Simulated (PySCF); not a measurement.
# From one method to the next for AsS, part 4 of 4

PySCF 2.14.0; each run moves one setting of the base script, with the edits that it forces. The steps go on from the part before.

### Step 6. Revtpss (UKS)

Edit 4 changes functional: none (Hartree–Fock) → revtpss; SCF type: UHF → UKS; step after the SCF: mp2 → analyze.

File input.py:

```python
from pyscf import gto, dft

mol = gto.M(
    atom='As 0 0 0; S 0 0 2.16',
    basis='6-31g*',
    charge=0,
    spin=1,
    verbose=4,
)
mf = dft.UKS(mol, xc='revtpss')
mf.kernel()
mf.analyze()
print('orbital energies (hartree):', [e[max(0, n-3):n+3].round(4) for e, n in zip(mf.mo_energy, mol.nelec)])
```

Run with:

```sh
$ python input.py
```

What it wrote:

```text
PySCF version 2.14.0

[INPUT] verbose = 4
[INPUT] num. atoms = 2
[INPUT] num. electrons = 49
[INPUT] charge = 0
[INPUT] spin (= nelec alpha-beta = 2S) = 1
[INPUT] symmetry False subgroup None
[INPUT] Mole.unit = angstrom
[INPUT] Symbol           X                Y                Z      unit          X                Y                Z       unit  Magmom
[INPUT]  1 As     0.000000000000   0.000000000000   0.000000000000 AA    0.000000000000   0.000000000000   0.000000000000 Bohr   0.0
[INPUT]  2 S      0.000000000000   0.000000000000   2.160000000000 AA    0.000000000000   0.000000000000   4.081808429061 Bohr   0.0

nuclear repulsion = 129.354429336
number of shells = 20
number of NR pGTOs = 146
number of NR cGTOs = 50
basis = 6-31g*
ecp = {}

******** <class 'pyscf.dft.uks.UKS'> ********
method = UKS
initial guess = minao
damping factor = 0
level_shift factor = 0
DIIS = <class 'pyscf.scf.diis.CDIIS'>
diis_start_cycle = 1
diis_space = 8
diis_damp = 0
SCF conv_tol = 1e-09
SCF conv_tol_grad = None
SCF max_cycles = 50
direct_scf = True
direct_scf_tol = 1e-13
number electrons alpha = 25  beta = 24
XC library pyscf.dft.libxc version 7.0.0
    S. Lehtola, C. Steigemann, M. J.T. Oliveira, and M. A.L. Marques.,  SoftwareX 7, 1–5 (2018)
XC functionals = revtpss
    J. P. Perdew, A. Ruzsinszky, G. I. Csonka, L. A. Constantin, and J. Sun.,  Phys. Rev. Lett. 103, 026403 (2009)
    J. P. Perdew, A. Ruzsinszky, G. I. Csonka, L. A. Constantin, and J. Sun.,  Phys. Rev. Lett. 106, 179902 (2011)
    J. P. Perdew, A. Ruzsinszky, G. I. Csonka, L. A. Constantin, and J. Sun.,  Phys. Rev. Lett. 103, 026403 (2009)
    J. P. Perdew, A. Ruzsinszky, G. I. Csonka, L. A. Constantin, and J. Sun.,  Phys. Rev. Lett. 106, 179902 (2011)
radial grids:
    Treutler-Ahlrichs [JCP 102, 346 (1995); DOI:10.1063/1.469408] (M4) radial grids

becke partition: Becke, JCP 88, 2547 (1988); DOI:10.1063/1.454033
pruning grids: <function nwchem_prune>
grids dens level: 3
symmetrized grids: False
atomic radii adjust function: <function treutler_atomic_radii_adjust>
small_rho_cutoff = 0
Set gradient conv threshold to 3.16228e-05
tot grids = 39304
init E= -2632.30730547262

[... the frontier-level lines of each cycle are left out ...]

cycle= 1 E= -2632.96824079214  delta_E= -0.661  |g|= 0.296  |ddm|= 1.39
cycle= 2 E= -2632.04588777318  delta_E= 0.922  |g|= 1.03  |ddm|= 1.57
cycle= 3 E= -2632.96580160092  delta_E= -0.92  |g|= 0.227  |ddm|=  1.6
cycle= 4 E= -2633.01256571342  delta_E= -0.0468  |g|= 0.0193  |ddm|= 0.297
cycle= 5 E= -2633.01284206923  delta_E= -0.000276  |g|= 0.00807  |ddm|= 0.0439
cycle= 6 E= -2633.01289229083  delta_E= -5.02e-05  |g|= 0.00246  |ddm|= 0.0133
cycle= 7 E= -2633.01290101184  delta_E= -8.72e-06  |g|= 0.00155  |ddm|= 0.00632
cycle= 8 E= -2633.01290817488  delta_E= -7.16e-06  |g|= 0.000496  |ddm|= 0.00745
cycle= 9 E= -2633.01291136854  delta_E= -3.19e-06  |g|= 0.000516  |ddm|= 0.00972
cycle= 10 E= -2633.01291160782  delta_E= -2.39e-07  |g|= 0.000205  |ddm|= 0.00118
cycle= 11 E= -2633.01291165181  delta_E= -4.4e-08  |g|= 1.77e-05  |ddm|= 0.000557
cycle= 12 E= -2633.01291165211  delta_E= -3.06e-10  |g|= 1.19e-06  |ddm|= 4.89e-05
Extra cycle  E= -2633.01291165211  delta_E= 5.91e-12  |g|= 3.22e-06  |ddm|= 6.19e-06
converged SCF energy = -2633.01291165211  <S^2> = 0.75868417  2S+1 = 2.0086654
**** SCF Summaries ****
Total Energy =                       -2633.012911652105686
Nuclear Repulsion Energy =             129.354429336000010
One-electron Energy =                -3920.127219138264991
Two-electron Energy =                 1157.759878150159466
Two-electron Coulomb Energy =         1265.652182358529444
DFT Exchange-Correlation Energy =     -107.892304208370078
**** MO energy ****
                             alpha | beta                alpha | beta
MO #1   energy= -424.844612931726  | -424.843601129669  occ= 1 | 1
MO #2   energy= -88.413950538232   | -88.4129718515652  occ= 1 | 1
MO #3   energy= -53.3810394880261  | -53.3806970000612  occ= 1 | 1
MO #4   energy= -47.6551438160935  | -47.6545739122643  occ= 1 | 1
MO #5   energy= -47.6529694137849  | -47.6525037845906  occ= 1 | 1
MO #6   energy= -47.6527024805043  | -47.6508322048964  occ= 1 | 1
MO #7   energy= -7.7685107339261   | -7.76762275633914  occ= 1 | 1
MO #8   energy= -6.85363118642018  | -6.85233109479382  occ= 1 | 1
MO #9   energy= -5.72727650385842  | -5.72729632321821  occ= 1 | 1
MO #10  energy= -5.72710342194832  | -5.7268046517961   occ= 1 | 1
MO #11  energy= -5.72246496534429  | -5.71849883247803  occ= 1 | 1
MO #12  energy= -4.92629474647744  | -4.92540301890458  occ= 1 | 1
MO #13  energy= -4.91998802120509  | -4.91929304645623  occ= 1 | 1
MO #14  energy= -4.91712278496989  | -4.91405981345261  occ= 1 | 1
MO #15  energy= -1.55114943542285  | -1.54972522474376  occ= 1 | 1
MO #16  energy= -1.54975607358383  | -1.54861677462247  occ= 1 | 1
MO #17  energy= -1.54775564532088  | -1.54387973031389  occ= 1 | 1
MO #18  energy= -1.54345839820007  | -1.53958502644649  occ= 1 | 1
MO #19  energy= -1.54315770062507  | -1.53921373477243  occ= 1 | 1
MO #20  energy= -0.679503857973017 | -0.671096182608997 occ= 1 | 1
MO #21  energy= -0.520293431772511 | -0.497855578680321 occ= 1 | 1
MO #22  energy= -0.306169628469719 | -0.298307944431105 occ= 1 | 1
MO #23  energy= -0.280394498824476 | -0.275937340883404 occ= 1 | 1
MO #24  energy= -0.279141164698044 | -0.253439567462679 occ= 1 | 1
MO #25  energy= -0.182801798956751 | -0.165598575340276 occ= 1 | 0
MO #26  energy= -0.17607249338842  | -0.138662520684585 occ= 0 | 0
MO #27  energy= -0.03958650859613  | -0.0303812755636477 occ= 0 | 0
MO #28  energy= 0.137706071550172  | 0.148128521386399  occ= 0 | 0
MO #29  energy= 0.197619496635326  | 0.203889911407638  occ= 0 | 0
MO #30  energy= 0.220014598914456  | 0.227024280517515  occ= 0 | 0
MO #31  energy= 0.223892214942118  | 0.241732605502446  occ= 0 | 0
MO #32  energy= 0.307853935081332  | 0.31315596381376   occ= 0 | 0
MO #33  energy= 0.363556843848092  | 0.366000852264214  occ= 0 | 0
MO #34  energy= 0.366526467016922  | 0.382114587802489  occ= 0 | 0
MO #35  energy= 0.409567370780877  | 0.414113495345092  occ= 0 | 0
MO #36  energy= 0.412935640165957  | 0.432779758140908  occ= 0 | 0
MO #37  energy= 0.422372423395919  | 0.446954439619383  occ= 0 | 0
MO #38  energy= 0.423903876539221  | 0.458301313953334  occ= 0 | 0
MO #39  energy= 0.441612275226183  | 0.458558960503172  occ= 0 | 0
MO #40  energy= 0.616693970005617  | 0.627644473626441  occ= 0 | 0
MO #41  energy= 0.729951276286938  | 0.742264188944204  occ= 0 | 0
MO #42  energy= 0.730261221401914  | 0.742470372857243  occ= 0 | 0
MO #43  energy= 0.828769097124938  | 0.830502604814344  occ= 0 | 0
MO #44  energy= 0.831581333243039  | 0.850393128720852  occ= 0 | 0
MO #45  energy= 1.09499452226402   | 1.10401715747838   occ= 0 | 0
MO #46  energy= 3.65043818681321   | 3.66042000414763   occ= 0 | 0
MO #47  energy= 3.65071378359514   | 3.66073680526888   occ= 0 | 0
MO #48  energy= 3.68781811701655   | 3.69292637436934   occ= 0 | 0
MO #49  energy= 3.69757756478096   | 3.70692389430877   occ= 0 | 0
MO #50  energy= 3.84373580446506   | 3.85038149513386   occ= 0 | 0

To work with the spin densities directly, `use mulliken_meta_spin()` only printing them here.

 ** Mulliken spin pop alpha/beta on meta-lowdin orthogonal AOs **
 ** Mulliken Spin Density (per AO)  **
spin_pop of  0 As 1s        0.00000
spin_pop of  0 As 2s        0.00000
spin_pop of  0 As 3s        0.00000
spin_pop of  0 As 4s        0.00471
spin_pop of  0 As 5s        0.00013
spin_pop of  0 As 2px       0.00000
spin_pop of  0 As 2py       0.00000
spin_pop of  0 As 2pz       0.00000
spin_pop of  0 As 3px       0.00005
spin_pop of  0 As 3py       0.00001
spin_pop of  0 As 3pz      -0.00000
spin_pop of  0 As 4px       0.68292
spin_pop of  0 As 4py       0.10435
spin_pop of  0 As 4pz       0.00700
spin_pop of  0 As 5px       0.00123
spin_pop of  0 As 5py       0.00046
spin_pop of  0 As 5pz       0.00058
spin_pop of  0 As 3dxy     -0.00011
spin_pop of  0 As 3dyz     -0.00003
spin_pop of  0 As 3dz^2    -0.00006
spin_pop of  0 As 3dxz     -0.00009
spin_pop of  0 As 3dx2-y2   -0.00011
spin_pop of  0 As 4dxy      0.00005
spin_pop of  0 As 4dyz     -0.00004
spin_pop of  0 As 4dz^2     0.00028
spin_pop of  0 As 4dxz     -0.00012
spin_pop of  0 As 4dx2-y2   -0.00019
spin_pop of  0 As 5dxy      0.00000
spin_pop of  0 As 5dyz     -0.00000
spin_pop of  0 As 5dz^2     0.00003
spin_pop of  0 As 5dxz      0.00004
spin_pop of  0 As 5dx2-y2   -0.00002
spin_pop of  1 S 1s        0.00000
spin_pop of  1 S 2s       -0.00000
spin_pop of  1 S 3s        0.00202
spin_pop of  1 S 4s        0.00026
spin_pop of  1 S 2px       0.00003
spin_pop of  1 S 2py      -0.00001
spin_pop of  1 S 2pz      -0.00000
spin_pop of  1 S 3px       0.27197
spin_pop of  1 S 3py      -0.06293
spin_pop of  1 S 3pz      -0.01463
spin_pop of  1 S 4px       0.00187
spin_pop of  1 S 4py       0.00013
spin_pop of  1 S 4pz       0.00014
spin_pop of  1 S 3dxy     -0.00002
spin_pop of  1 S 3dyz      0.00005
spin_pop of  1 S 3dz^2     0.00003
spin_pop of  1 S 3dxz      0.00012
spin_pop of  1 S 3dx2-y2   -0.00011
 ** Mulliken Spin Density (per atom)  **
spin density of  0 As =      0.80108
spin density of  1 S =      0.19892
 ** Mulliken pop alpha/beta on meta-lowdin orthogonal AOs **
 ** Mulliken pop       alpha | beta **
pop of  0 As 1s        1.00000 | 1.00000
pop of  0 As 2s        0.99999 | 0.99999
pop of  0 As 3s        0.99981 | 0.99980
pop of  0 As 4s        0.94893 | 0.94422
pop of  0 As 5s        0.00369 | 0.00356
pop of  0 As 2px       1.00000 | 1.00000
pop of  0 As 2py       1.00000 | 1.00000
pop of  0 As 2pz       1.00000 | 1.00000
pop of  0 As 3px       0.99997 | 0.99992
pop of  0 As 3py       0.99992 | 0.99992
pop of  0 As 3pz       0.99994 | 0.99994
pop of  0 As 4px       0.96962 | 0.28670
pop of  0 As 4py       0.40899 | 0.30464
pop of  0 As 4pz       0.46720 | 0.46019
pop of  0 As 5px       0.00213 | 0.00091
pop of  0 As 5py       0.00191 | 0.00145
pop of  0 As 5pz       0.00923 | 0.00865
pop of  0 As 3dxy      0.99969 | 0.99979
pop of  0 As 3dyz      0.99969 | 0.99972
pop of  0 As 3dz^2     0.99962 | 0.99968
pop of  0 As 3dxz      0.99968 | 0.99977
pop of  0 As 3dx2-y2    0.99969 | 0.99979
pop of  0 As 4dxy      0.00030 | 0.00025
pop of  0 As 4dyz      0.00283 | 0.00287
pop of  0 As 4dz^2     0.00396 | 0.00369
pop of  0 As 4dxz      0.00297 | 0.00309
pop of  0 As 4dx2-y2    0.00031 | 0.00050
pop of  0 As 5dxy      0.00002 | 0.00002
pop of  0 As 5dyz      0.00018 | 0.00019
pop of  0 As 5dz^2     0.00030 | 0.00027
pop of  0 As 5dxz      0.00023 | 0.00020
pop of  0 As 5dx2-y2    0.00002 | 0.00004
pop of  1 S 1s        1.00000 | 1.00000
pop of  1 S 2s        0.99994 | 0.99994
pop of  1 S 3s        0.93759 | 0.93558
pop of  1 S 4s        0.00312 | 0.00286
pop of  1 S 2px       0.99997 | 0.99994
pop of  1 S 2py       0.99992 | 0.99993
pop of  1 S 2pz       0.99991 | 0.99991
pop of  1 S 3px       0.97999 | 0.70802
pop of  1 S 3py       0.62695 | 0.68988
pop of  1 S 3pz       0.62058 | 0.63521
pop of  1 S 4px       0.00191 | 0.00004
pop of  1 S 4py       0.00027 | 0.00014
pop of  1 S 4pz       0.00316 | 0.00302
pop of  1 S 3dxy      0.00000 | 0.00002
pop of  1 S 3dyz      0.00132 | 0.00128
pop of  1 S 3dz^2     0.00299 | 0.00296
pop of  1 S 3dxz      0.00154 | 0.00142
pop of  1 S 3dx2-y2    0.00001 | 0.00012
In total            25.00000 | 24.00000
 ** Mulliken atomic charges   ( Nelec_alpha | Nelec_beta ) **
charge of  0As =      0.15943  (    16.82083     16.01974 )
charge of  1S =     -0.15943  (     8.17917      7.98026 )
Dipole moment(X, Y, Z, Debye):  0.00000,  0.00000, -1.50174
orbital energies (hartree): [array([-0.2804, -0.2791, -0.1828, -0.1761, -0.0396,  0.1377]), array([-0.2983, -0.2759, -0.2534, -0.1656, -0.1387, -0.0304])]
```

Run time: 6.1 s. Hardware: 1 thread, shared host.

Result: E(SCF) = -2633.012912 Eh, 12 cycles, ⟨S²⟩ = 0.759, μ = 1.50 D.

### Step 7. All runs together

What follows sums up all 4 parts.

```csv
run,E(SCF) (hartree),from base (eV),cycles,"gap, α spin (eV)",SCF dipole (D),after the SCF
base,-2631.399693,0,16,7.77,2.73,"MP2 correlation -9.965 eV, core frozen"
population analysis,-2631.399693,0.0000,16,7.77,2.73,n/a
m06l (UKS),-2633.670256,not comparable,12,0.22,2.07,n/a
hcth407 (UKS),-2635.004518,not comparable,12,0.04,1.62,n/a
revtpss (UKS),-2633.012912,not comparable,12,0.18,1.50,n/a
```

Wall time on 1 thread, shared host, start-up included: base 1.1 s; population analysis 1.1 s; m06l (UKS) 5.8 s; hcth407 (UKS) 3.6 s; revtpss (UKS) 6.1 s.

What this shows: A lower total energy from another functional means nothing by itself. The dearest run is “revtpss (UKS)”, at 6.1 s against 1.1 s.
